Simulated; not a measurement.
# AlGaAs2: other elements on the same sites, part 3 of 3

The structure type of AlGaAs2 is kept and its elements are changed: Al → B, Ga → In. Wanted are volume, gap and formation energy of each.

DFT PBE, scalar-relativistic, plane waves, PAW.

## 5. Relaxing cell and atoms (InBAs2)

File input.yaml:

```yaml
crystal:
  lattice:
    - [1.9345383479, 1.1169062358, 6.5811741408]
    - [-1.9345383479, 1.1169062358, 6.5811741408]
    - [0.0, -2.233812472, 6.5811741408]
  atoms:
    - { symbol: B, position: [1.0022010457, 1.0022010457, 1.0022010457] }
    - { symbol: In, position: [0.5033252064, 0.5033252064, 0.5033252064] }
    - { symbol: As, position: [0.1068135657, 0.1068135657, 0.1068135657] }
    - { symbol: As, position: [0.6376611823, 0.6376611823, 0.6376611823] }
basis:
  ecutwfc: 420
kpoints:
  mp_grid: { grid: [12, 12, 12] }
hamiltonian:
  xc: pbe
scf:
  occupations: { method: gaussian, width: 0.1 }
output:
  forces: true
  stress: true
  eigenvalues: true
relax:
  adjacent_minimum: "off"
  f_tol: 0.01
  max_steps: 60
  cell: { stress_tol: 0.1 }
```

Run with:

```sh
$ dft run input.yaml --threads 1 --pin off --max-ram 2560MiB --backend cpu --events-out ev --progress --plain --runs-dir out
```

The log of the run:

```text
Warning: RAYON_NUM_THREADS=1 ignored (pool sized by the plan → 1); use --threads N
basis.fft_grid_basis auto: the FFT boxes are laid along the combinations [[1, 0, -1], [0, 1, -1], [0, 0, 1]] of the cell's own vectors, 3.869, 3.869 and 6.950 Å long. The dense box has 27×27×48 points. Along the cell's own vectors, as sized, it would have 48×48×48, 3.16 times as many. Of the 6 symmetry operations that the crystal satisfies within crystal.symmetry.tolerance (time reversal apart; of a slab, those that keep its plane) the dense box along the cell's own vectors carries 6, and the one as laid loses 4 of those. basis.fft_grid_basis: typed keeps the cell's own vectors: state it where this run's energies or levels are differenced outside the engine with another run's, or held beside a run that keeps those vectors.
Engine: dft, x86_64-unknown-linux-gnu
Pseudopotentials: kind: paw
Pseudopotential: B, paw, valence charge 3, recommended cutoff 420 eV (normal), B.paw
Pseudopotential: In, paw, valence charge 13, recommended cutoff 420 eV (normal), In.paw
Pseudopotential: As, paw, valence charge 15, recommended cutoff 420 eV (normal), As.paw
Functional definition: PBE
  parameter kappa = 0.804
  parameter beta = 0.06672455060314922
  exchange = pbe_x(kappa = kappa, mu = beta*pi^2/3)
  correlation = pbe_c(beta = beta)
Crystal: 4 atoms, lattice volume = 85.320 Å³
Basis set: ecut = 420 eV, 1701 PW (Γ), FFT grids on a1−a3, a2−a3, a3, exchange–correlation on 54×54×96 points (8 copies of the dense FFT grid, shifted against one another)
Bands: 28, of which v1, the nominal top of the filled ones, is band 23 counted from 1 (22 counted from 0)
Symmetry: 6 space group operations
Space group: R3m (ITA 160), of the structure as read, at distance tolerance 4.4e-5 Å
k-points: 189 of 1728 (time reversal used)
Non-local potential: B, projectors of the file, l = 0: 2, l = 1: 2, l = 2: 1
Non-local potential: In, projectors of the file, l = 0: 2, l = 1: 2, l = 2: 2, l = 3: 2
Non-local potential: As, projectors of the file, l = 0: 2, l = 1: 2, l = 2: 3, l = 3: 1
PAW form: soft (Blöchl's): semilocal exchange-correlation on the pseudo side does not see the compensation charge
PAW one-centre angular grid: B, 110 points (default); XC on 64 Gauss nodes
PAW one-centre angular grid: In, 590 points (default); XC on 64 Gauss nodes
PAW one-centre angular grid: As, 590 points (default); XC on 64 Gauss nodes
Initial density: superposition of atomic densities (neutral atoms: chi_scale 0, normalization atom), corrected by the library's trained network
Initial wavefunctions: pseudopotential atomic-orbital guess
Functional: x = pbe(κ = 0.804, μ = 0.2195149727645171), c = pbe(β = 0.06672455060314922)
SCF iter   1: F=—  HF=-15465.009144 eV  |F-HF|=—  |Δ(HF+E_count)|=         —  Δρ=2.34e-3  dr2=1.08e-2  ethr=1.77e-3  ⟨swp⟩=5.8  Hψ=22693  notcnv=0
preconditioner: auto → Kerker (q_TF=auto, 2.461 Å⁻¹)  [metal: Δε(μ)=0.009 eV  Ē_g=12.218 eV  σ=0.100 eV  W_gap=0.05  n_scr=28 (ndim 8)  ℏωp=20.5 eV  f_vac=0.034  D(μ)=0.37/eV (n_scr^D=0)]
SCF iter   2: F=—  HF=-15465.006726 eV  |F-HF|=—  |Δ(HF+E_count)|=   2.42e-3  Δρ=1.38e-3  dr2=4.41e-3  ethr=2.36e-5  ⟨swp⟩=1.7  Hψ=7199  notcnv=0
SCF iter   3: F=—  HF=-15465.006421 eV  |F-HF|=—  |Δ(HF+E_count)|=   3.05e-4  Δρ=5.55e-4  dr2=8.59e-4  ethr=9.58e-6  ⟨swp⟩=2.9  Hψ=9637  notcnv=0
SCF iter   4: F=—  HF=-15465.006244 eV  |F-HF|=—  |Δ(HF+E_count)|=   1.77e-4  Δρ=3.12e-4  dr2=2.44e-4  ethr=1.87e-6  ⟨swp⟩=2.0  Hψ=9463  notcnv=0
SCF iter   5: F=—  HF=-15465.006254 eV  |F-HF|=—  |Δ(HF+E_count)|=   9.83e-6  Δρ=1.41e-4  dr2=5.77e-5  ethr=5.31e-7  ⟨swp⟩=2.4  Hψ=7359  notcnv=0
SCF iter   6: F=—  HF=-15465.006265 eV  |F-HF|=—  |Δ(HF+E_count)|=   1.14e-5  Δρ=7.31e-5  dr2=1.23e-5  ethr=1.25e-7  ⟨swp⟩=2.8  Hψ=8929  notcnv=0
SCF iter   7: F=—  HF=-15465.006268 eV  |F-HF|=—  |Δ(HF+E_count)|=   3.22e-6  Δρ=2.21e-5  dr2=1.11e-6  ethr=2.68e-8  ⟨swp⟩=2.0  Hψ=9509  notcnv=0
SCF iter   8: F=—  HF=-15465.006269 eV  |F-HF|=—  |Δ(HF+E_count)|=   5.84e-7  Δρ=8.87e-6  dr2=1.30e-7  ethr=2.41e-9  ⟨swp⟩=2.0  Hψ=9513  notcnv=0
SCF iter   9: F=-15465.006269 eV  HF=-15465.006269 eV  |F-HF|=3.01e-8  |Δ(HF+E_count)|=   1.83e-8  Δρ=5.25e-6  dr2=3.43e-8  ethr=2.17e-10  ⟨swp⟩=7.1  Hψ=22429  notcnv=0
SCF 1 converged in 9 iterations: F = -15465.006269 eV  dr2 = 3.43e-8
relax step   1: F+E_penalty+E_count = -15465.00626875 eV  Δ(F+E_penalty+E_count) = +0.000e0 eV  max|allowed force component| = 1.734e-1 eV/Å  Δτ_max = 0.0000 Å  P = -0.211 GPa  Ω = 85.320 Å³  (9 SCF iters, dr2 threshold 1.00e-7 eV, accepted)
Crystal: 4 atoms, lattice volume = 85.144 Å³
Basis set: ecut = 420 eV, 1691 PW (Γ), FFT grids on a1−a3, a2−a3, a3, exchange–correlation on 54×54×96 points (8 copies of the dense FFT grid, shifted against one another)
Initial density: handed on by an earlier stage of this run
Initial wavefunctions: those handed on with the density
iter 1 solved again at ethr=3.51e-6 eV; its pass at ethr=3.10e-3 eV (dr2=1.62e-3 eV) is discarded
SCF iter   1: F=—  HF=-15465.005115 eV  |F-HF|=—  |Δ(HF+E_count)|=         —  Δρ=8.97e-4  dr2=1.68e-3  ethr=3.51e-6  ⟨swp⟩=2.0  Hψ=27130  notcnv=0
preconditioner: auto → Kerker (q_TF=auto, 2.462 Å⁻¹)  [metal: Δε(μ)=0.045 eV  Ē_g=12.203 eV  σ=0.100 eV  W_gap=0.25  n_scr=28 (ndim 8)  ℏωp=20.5 eV  f_vac=0.032  D(μ)=0.40/eV (n_scr^D=0)]
SCF iter   2: F=—  HF=-15465.004941 eV  |F-HF|=—  |Δ(HF+E_count)|=   1.74e-4  Δρ=5.67e-4  dr2=8.02e-4  ethr=3.51e-6  ⟨swp⟩=1.0  Hψ=5294  notcnv=0
SCF iter   3: F=—  HF=-15465.004763 eV  |F-HF|=—  |Δ(HF+E_count)|=   1.77e-4  Δρ=1.26e-4  dr2=7.29e-5  ethr=1.74e-6  ⟨swp⟩=2.0  Hψ=6111  notcnv=0
SCF iter   4: F=—  HF=-15465.004748 eV  |F-HF|=—  |Δ(HF+E_count)|=   1.51e-5  Δρ=7.28e-5  dr2=1.25e-5  ethr=1.58e-7  ⟨swp⟩=2.0  Hψ=9641  notcnv=0
SCF iter   5: F=—  HF=-15465.004749 eV  |F-HF|=—  |Δ(HF+E_count)|=   4.36e-7  Δρ=3.31e-5  dr2=1.69e-6  ethr=2.72e-8  ⟨swp⟩=2.0  Hψ=9643  notcnv=0
SCF iter   6: F=-15465.004749 eV  HF=-15465.004749 eV  |F-HF|=3.58e-7  |Δ(HF+E_count)|=   6.63e-8  Δρ=1.57e-5  dr2=2.90e-7  ethr=8.70e-10  ⟨swp⟩=5.3  Hψ=23467  notcnv=0
SCF 2 converged in 6 iterations: F = -15465.004749 eV  dr2 = 2.90e-7
relax step   2: F+E_penalty+E_count = -15465.00474903 eV  Δ(F+E_penalty+E_count) = +1.520e-3 eV  max|allowed force component| = 2.051e-1 eV/Å  Δτ_max = 0.0191 Å  P = -0.031 GPa  Ω = 85.144 Å³  energy of the carried Pulay correction = +5.740e-5 eV  (6 SCF iters, dr2 threshold 4.00e-7 eV, rejected (line search))
Crystal: 4 atoms, lattice volume = 85.024 Å³
Basis set: ecut = 420 eV, 1703 PW (Γ), FFT grids on a1−a3, a2−a3, a3, exchange–correlation on 54×54×96 points (8 copies of the dense FFT grid, shifted against one another)
iter 1 solved again at ethr=1.20e-6 eV; its pass at ethr=3.10e-3 eV (dr2=5.54e-4 eV) is discarded
SCF iter   1: F=—  HF=-15465.007929 eV  |F-HF|=—  |Δ(HF+E_count)|=         —  Δρ=7.33e-4  dr2=5.88e-4  ethr=1.20e-6  ⟨swp⟩=2.1  Hψ=27266  notcnv=0
preconditioner: auto → Kerker (q_TF=auto, 2.463 Å⁻¹)  [metal: Δε(μ)=0.053 eV  Ē_g=12.215 eV  σ=0.100 eV  W_gap=0.29  n_scr=28 (ndim 8)  ℏωp=20.5 eV  f_vac=0.032  D(μ)=0.39/eV (n_scr^D=0)]
SCF iter   2: F=—  HF=-15465.007838 eV  |F-HF|=—  |Δ(HF+E_count)|=   9.06e-5  Δρ=4.42e-4  dr2=2.81e-4  ethr=1.20e-6  ⟨swp⟩=1.0  Hψ=5297  notcnv=0
SCF iter   3: F=—  HF=-15465.007765 eV  |F-HF|=—  |Δ(HF+E_count)|=   7.31e-5  Δρ=9.77e-5  dr2=3.90e-5  ethr=6.11e-7  ⟨swp⟩=2.0  Hψ=6299  notcnv=0
SCF iter   4: F=—  HF=-15465.007758 eV  |F-HF|=—  |Δ(HF+E_count)|=   6.74e-6  Δρ=5.50e-5  dr2=9.18e-6  ethr=8.48e-8  ⟨swp⟩=2.0  Hψ=9537  notcnv=0
SCF iter   5: F=—  HF=-15465.007756 eV  |F-HF|=—  |Δ(HF+E_count)|=   2.08e-6  Δρ=3.03e-5  dr2=2.16e-6  ethr=1.99e-8  ⟨swp⟩=2.0  Hψ=9641  notcnv=0
SCF iter   6: F=—  HF=-15465.007757 eV  |F-HF|=—  |Δ(HF+E_count)|=   1.08e-6  Δρ=1.08e-5  dr2=1.43e-7  ethr=4.69e-9  ⟨swp⟩=2.0  Hψ=6583  notcnv=0
SCF iter   7: F=—  HF=-15465.007758 eV  |F-HF|=—  |Δ(HF+E_count)|=   1.63e-7  Δρ=2.88e-6  dr2=1.16e-8  ethr=3.11e-10  ⟨swp⟩=2.0  Hψ=6820  notcnv=0
SCF iter   8: F=—  HF=-15465.007758 eV  |F-HF|=—  |Δ(HF+E_count)|=   1.19e-8  Δρ=9.89e-7  dr2=1.20e-9  ethr=2.52e-11  ⟨swp⟩=2.0  Hψ=9652  notcnv=0
SCF iter   9: F=—  HF=-15465.007758 eV  |F-HF|=—  |Δ(HF+E_count)|=  9.02e-10  Δρ=4.21e-7  dr2=2.10e-10  ethr=2.61e-12  ⟨swp⟩=2.0  Hψ=9653  notcnv=0
SCF iter  10: F=-15465.007758 eV  HF=-15465.007758 eV  |F-HF|=1.46e-11  |Δ(HF+E_count)|=  1.64e-10  Δρ=1.80e-7  dr2=4.07e-11  ethr=1.00e-12  ⟨swp⟩=4.0  Hψ=18220  notcnv=0
SCF 3 converged in 10 iterations: F = -15465.007758 eV  dr2 = 4.07e-11
relax step   3: F+E_penalty+E_count = -15465.00775754 eV  Δ(F+E_penalty+E_count) = -1.489e-3 eV  max|allowed force component| = 2.094e-2 eV/Å  Δτ_max = 0.0106 Å  P = +0.075 GPa  Ω = 85.024 Å³  energy of the carried Pulay correction = +9.698e-5 eV  (10 SCF iters, accepted)
Crystal: 4 atoms, lattice volume = 85.108 Å³
iter 1 solved again at ethr=6.40e-8 eV; its pass at ethr=3.10e-3 eV (dr2=2.95e-5 eV) is discarded
SCF iter   1: F=—  HF=-15465.007791 eV  |F-HF|=—  |Δ(HF+E_count)|=         —  Δρ=1.57e-4  dr2=2.96e-5  ethr=6.40e-8  ⟨swp⟩=2.2  Hψ=25599  notcnv=0
preconditioner: auto → Kerker (q_TF=auto, 2.462 Å⁻¹)  [metal: Δε(μ)=0.053 eV  Ē_g=12.206 eV  σ=0.100 eV  W_gap=0.29  n_scr=28 (ndim 8)  ℏωp=20.5 eV  f_vac=0.033  D(μ)=0.40/eV (n_scr^D=0)]
SCF iter   2: F=—  HF=-15465.007785 eV  |F-HF|=—  |Δ(HF+E_count)|=   6.25e-6  Δρ=7.78e-5  dr2=7.05e-6  ethr=6.40e-8  ⟨swp⟩=1.9  Hψ=5597  notcnv=0
SCF iter   3: F=—  HF=-15465.007784 eV  |F-HF|=—  |Δ(HF+E_count)|=   1.52e-6  Δρ=1.86e-5  dr2=5.91e-7  ethr=1.53e-8  ⟨swp⟩=2.0  Hψ=6329  notcnv=0
SCF iter   4: F=—  HF=-15465.007784 eV  |F-HF|=—  |Δ(HF+E_count)|=   1.31e-8  Δρ=7.80e-6  dr2=1.45e-7  ethr=1.28e-9  ⟨swp⟩=2.0  Hψ=9644  notcnv=0
SCF iter   5: F=—  HF=-15465.007784 eV  |F-HF|=—  |Δ(HF+E_count)|=  2.06e-10  Δρ=4.24e-6  dr2=5.91e-8  ethr=3.14e-10  ⟨swp⟩=2.0  Hψ=9179  notcnv=0
SCF iter   6: F=-15465.007784 eV  HF=-15465.007784 eV  |F-HF|=7.89e-10  |Δ(HF+E_count)|=   1.32e-8  Δρ=1.18e-6  dr2=3.28e-9  ethr=6.42e-11  ⟨swp⟩=4.0  Hψ=16283  notcnv=0
SCF 4 converged in 6 iterations: F = -15465.007784 eV  dr2 = 3.28e-9
relax step   4: F+E_penalty+E_count = -15465.00778353 eV  Δ(F+E_penalty+E_count) = -2.599e-5 eV  max|allowed force component| = 4.593e-3 eV/Å  Δτ_max = 0.0017 Å  P = -0.007 GPa  Ω = 85.108 Å³  energy of the carried Pulay correction = +6.916e-5 eV  (6 SCF iters, dr2 threshold 2.95e-8 eV, accepted)
Initial wavefunctions: pseudopotential atomic-orbital guess (no wavefunctions were taken with the density)
iter 1 solved again at ethr=1.27e-7 eV; its pass at ethr=3.10e-3 eV (dr2=5.85e-5 eV) is discarded
SCF iter   1: F=—  HF=-15465.007727 eV  |F-HF|=—  |Δ(HF+E_count)|=         —  Δρ=5.17e-6  dr2=5.98e-9  ethr=1.27e-7  ⟨swp⟩=2.1  Hψ=34235  notcnv=0
eigensolver tolerance schedule: the retry pair's looser diagonalisation over-reported the residual by 9785.26 of it (diagonalisation noise at 0.67 of the residual, at the tolerance the schedule requests for it); recorded, not acted on — ethr = c·dr2/N_el stays at c = 1.0e-1
preconditioner: auto → Kerker (q_TF=auto, 2.462 Å⁻¹)  [metal: Δε(μ)=0.053 eV  Ē_g=12.205 eV  σ=0.100 eV  W_gap=0.29  n_scr=28 (ndim 8)  ℏωp=20.5 eV  f_vac=0.033  D(μ)=0.40/eV (n_scr^D=0)]
SCF iter   2: F=—  HF=-15465.007724 eV  |F-HF|=—  |Δ(HF+E_count)|=   2.27e-6  Δρ=2.93e-6  dr2=3.14e-9  ethr=1.30e-11  ⟨swp⟩=3.0  Hψ=11900  notcnv=0
SCF iter   3: F=—  HF=-15465.007724 eV  |F-HF|=—  |Δ(HF+E_count)|=   1.62e-8  Δρ=7.80e-7  dr2=1.15e-9  ethr=6.82e-12  ⟨swp⟩=2.0  Hψ=7577  notcnv=0
SCF iter   4: F=—  HF=-15465.007724 eV  |F-HF|=—  |Δ(HF+E_count)|=  5.13e-10  Δρ=3.12e-7  dr2=3.57e-10  ethr=2.49e-12  ⟨swp⟩=2.3  Hψ=9395  notcnv=0
SCF iter   5: F=-15465.007724 eV  HF=-15465.007724 eV  |F-HF|=2.36e-11  |Δ(HF+E_count)|=  6.55e-11  Δρ=1.68e-7  dr2=8.68e-11  ethr=1.00e-12  ⟨swp⟩=4.1  Hψ=17713  notcnv=0
SCF 5 converged in 5 iterations: F = -15465.007724 eV  dr2 = 8.68e-11
relax step   5: F+E_penalty+E_count = -15465.00772436 eV  Δ(F+E_penalty+E_count) = +5.917e-5 eV  max|allowed force component| = 4.613e-3 eV/Å  Δτ_max = 0.0000 Å  P = -0.007 GPa  Ω = 85.108 Å³  stress off target by 7.46e-3 GPa  SCF on the basis re-selected at this cell (its energy is not comparable with the rows above)  (5 SCF iters)
basis re-selected at this cell: Δ(F+E_penalty+E_count) = +5.917e-5 eV, ΔP = -0.000 GPa vs the last step (what re-selecting the basis moved, of the pressure what is left beyond the Pulay correction that the steps carried, after the strain that the cell walked since its last selection, with what the two solves' SCF thresholds leave and, on support functions, any second-order correction that the steps lacked; it is no measure of the basis error at this ecutwfc). This SCF's stress stands 7.46e-3 GPa from its target on what of the cell is left free (relax.cell.stress_tol is 1.00e-1 GPa) and its largest allowed force component is 4.61e-3 eV/Å (relax.f_tol is 1.00e-2 eV/Å): within both
SCF converged after 5 iterations
Free energy (F): -15465.007724 eV
Harris-Foulkes:  -15465.007724 eV  (|F-HF|=2.36e-11)
Internal energy: -15465.005746 eV  (E = F + TS)
E sigma→0 (E₀):  -15465.006735 eV
Entropy (-TS):   -0.001978 eV (-0.495 meV/atom)
Fermi energy:    9.225432 eV
--- Per-component energies (eV) ---
  E_band       = -541.850120
  E_kinetic    = 492.338659
  E_local      = -5076.260351  (includes V_loc(G=0)·N_el)
  E_nonlocal   = -961.410420
  E_hartree    = 2570.402433
  E_xc         = -403.868848
  E_vxc        = -293.477068  (∫ρ·V_xc dr)
  E_paw        = -7904.905613  (= ΣΔE_a)
  E_vpaw       = 156.154173  (= ΣTr[D̂ρ^β])
  E_aug_tail   = 0.000042  (compensation charges beyond the density's cutoff)
  E_ewald      = -4181.301648
  E_smearing   = -0.001978  (= −TS)
  E_closure    = 0.000000  (closes the sum)
  Σ components = -15465.007724   (vs F -15465.007724, Δ=0.00e0)
--- Forces (eV/Å), atoms counted from 1 ---
  atom   1  B      0.00000000     0.00000000    -0.00029582
  atom   2  In    -0.00000000     0.00000000    -0.00207405
  atom   3  As    -0.00000000     0.00000000    -0.00224431
  atom   4  As     0.00000000    -0.00000000     0.00461251
  max |Σ_I F_I| component: 1.67e-6 eV/Å
--- Stress (GPa, compression-positive) ---
       -0.007463       0.000000       0.000000
        0.000000      -0.007463      -0.000000
        0.000000      -0.000000      -0.006412
  P = ⅓ Tr σ = -0.0071 GPa (-0.071 kbar)
--- Band table (eV; the first three rows and the last of 189) ---
  k-point 0: bands = ["-27.2616", "-27.2540", "-27.2540", "-27.2475", "-27.2475", "-26.3395", "-26.3228", "-26.3228", "-26.2993", "-26.2993", "-5.8367", "-5.7926", "-5.7926", "-5.6531", "-5.6531", "-4.4662", "-2.4267", "1.4137", "6.8332", "6.8332", "7.7609", "8.6969", "9.3807", "9.3807", "9.9608", "11.6305", "11.6305", "12.5694"]
  k-point 1: bands = ["-27.2615", "-27.2541", "-27.2540", "-27.2475", "-27.2474", "-26.3394", "-26.3228", "-26.3228", "-26.2993", "-26.2991", "-5.8396", "-5.8001", "-5.7866", "-5.6592", "-5.6528", "-4.3836", "-2.3700", "1.4706", "6.1391", "6.7157", "7.8432", "8.2976", "9.2006", "9.4687", "10.3200", "11.5563", "11.8693", "12.9438"]
  k-point 2: bands = ["-27.2613", "-27.2542", "-27.2540", "-27.2475", "-27.2470", "-26.3392", "-26.3229", "-26.3228", "-26.2992", "-26.2987", "-5.8715", "-5.7951", "-5.7712", "-5.6725", "-5.6510", "-4.1470", "-2.2124", "1.6219", "5.1060", "6.4329", "6.9943", "7.7433", "8.7862", "9.9442", "10.6949", "11.7579", "12.4687", "12.9887"]
  k-point 188: bands = ["-27.2616", "-27.2540", "-27.2540", "-27.2475", "-27.2475", "-26.3395", "-26.3228", "-26.3228", "-26.2993", "-26.2993", "-5.8381", "-5.7927", "-5.7927", "-5.6530", "-5.6530", "-4.1280", "-3.1807", "3.3732", "4.5995", "6.9216", "6.9216", "8.8512", "9.0112", "9.0112", "12.0425", "12.0425", "12.0539", "12.3227"]
--- Relaxed structure (4 steps of the walk, 3 accepted, 1 SCFs on fresh bases) ---
  F+E_penalty+E_count = -15465.00772436 eV   max|allowed force component| = 4.613e-3 eV/Å   (the final SCF, on the basis selected at the relaxed cell)
  cell:  # Å, volume = 85.1083 Å³
    - [1.930468021561283, 1.1145562318435889, 6.5925932916255015]
    - [-1.930468021561283, 1.1145562318435889, 6.5925932916255015]
    - [3.4787047541246153e-19, -2.2291124638875246, 6.59259329159163]
  atoms:
    - { symbol: B, position: [1.0027085079083995, 1.0027085079083995, 1.0027085079083993] }
    - { symbol: In, position: [0.5032957146583352, 0.5032957146583352, 0.5032957146583351] }
    - { symbol: As, position: [0.10658747665525987, 0.10658747665525987, 0.10658747665525986] }
    - { symbol: As, position: [0.6374093008780054, 0.6374093008780054, 0.6374093008780053] }
```

It took 4.6 min on 1 thread of AMD EPYC 7R43 (Zen 3), shared host; peak memory 0.66 GiB.

Relaxation path:

| step | E - E(step 1) (eV/cell) | largest force component (eV/Å) | pressure (GPa) | volume (Å³) |
| --- | --- | --- | --- | --- |
| 1 | 0.0000 | 0.1734 | -0.21 | 85.32 |
| 2 | 0.0015 | 0.2051 | -0.03 | 85.14 |
| 3 | -0.0015 | 0.0209 | 0.07 | 85.02 |
| 4 | -0.0015 | 0.0046 | -0.01 | 85.11 |
| 5 | -0.0015 | 0.0046 | -0.01 | 85.11 |

Step 1 is the start. Step 5 repeats the geometry before it on a plane-wave basis chosen anew for that cell, so its energy need not be comparable with the rows above. Step 2 was tried and not accepted.

Lengths and angles in the start's conventional setting:

|  | before | after | change |
| --- | --- | --- | --- |
| a (Å) | 3.869 | 3.861 | -0.2 % |
| b (Å) | 3.869 | 3.861 | -0.2 % |
| c (Å) | 19.744 | 19.778 | +0.2 % |
| volume (Å³/atom) | 21.33 | 21.28 | -0.2 % |
| shortest distance (Å) | 2.065 | 2.054 | -0.5 % |
| space group (0.01 Å) | R3m | R3m | same |

The run keeps the 6 symmetry operations of the start, so it could not have lowered the symmetry.

## 6. The crystals compared

| swap | formula | volume (Å³/atom) | a (Å) | b (Å) | c (Å) | gap (eV) | space group | ΔH_f (eV/atom) |
| --- | --- | --- | --- | --- | --- | --- | --- | --- |
| none | AlGaAs2 | 23.61 | 7.026 | 7.026 | 7.026 | 0.68 d | R3m (160) | -0.417 |
| Ga → Bi | AlBiAs2 | 29.92 | 8.555 | 8.555 | 8.555 | metal | R3m (160) | -0.087 |
| Al → B, Ga → In | InBAs2 | 21.28 | 6.959 | 6.959 | 6.959 | metal | R3m (160) | 0.256 |

Lengths are those of the computed cell. Gaps are Kohn-Sham gaps over the whole zone (d direct, i indirect). Formation energies count from the elements' standard states in the same functional (gases as molecules), at zero temperature and without zero-point motion. Rows of earlier swaps come from the sessions before.

## 7. Summary of results

What follows sums up all 3 parts.

| quantity | value |
| --- | --- |
| Al → B, Ga → In (InBAs2) | 21.28 Å³/atom, gap none (metal), ΔH_f +0.26 eV/atom |

**Reading.** Per atom and against the relaxed parent, AlBiAs2 is the largest of the new crystals (+26.7 %) and InBAs2 the smallest (-9.9 %). The start has a gap, but AlBiAs2 and InBAs2 come out metallic. AlGaAs2 has the lowest formation energy in this structure (-0.42 eV/atom). InBAs2 lies above the elements, so it would not form from them in this structure. A negative value alone does not show stability: other structures and competing compounds were not computed.
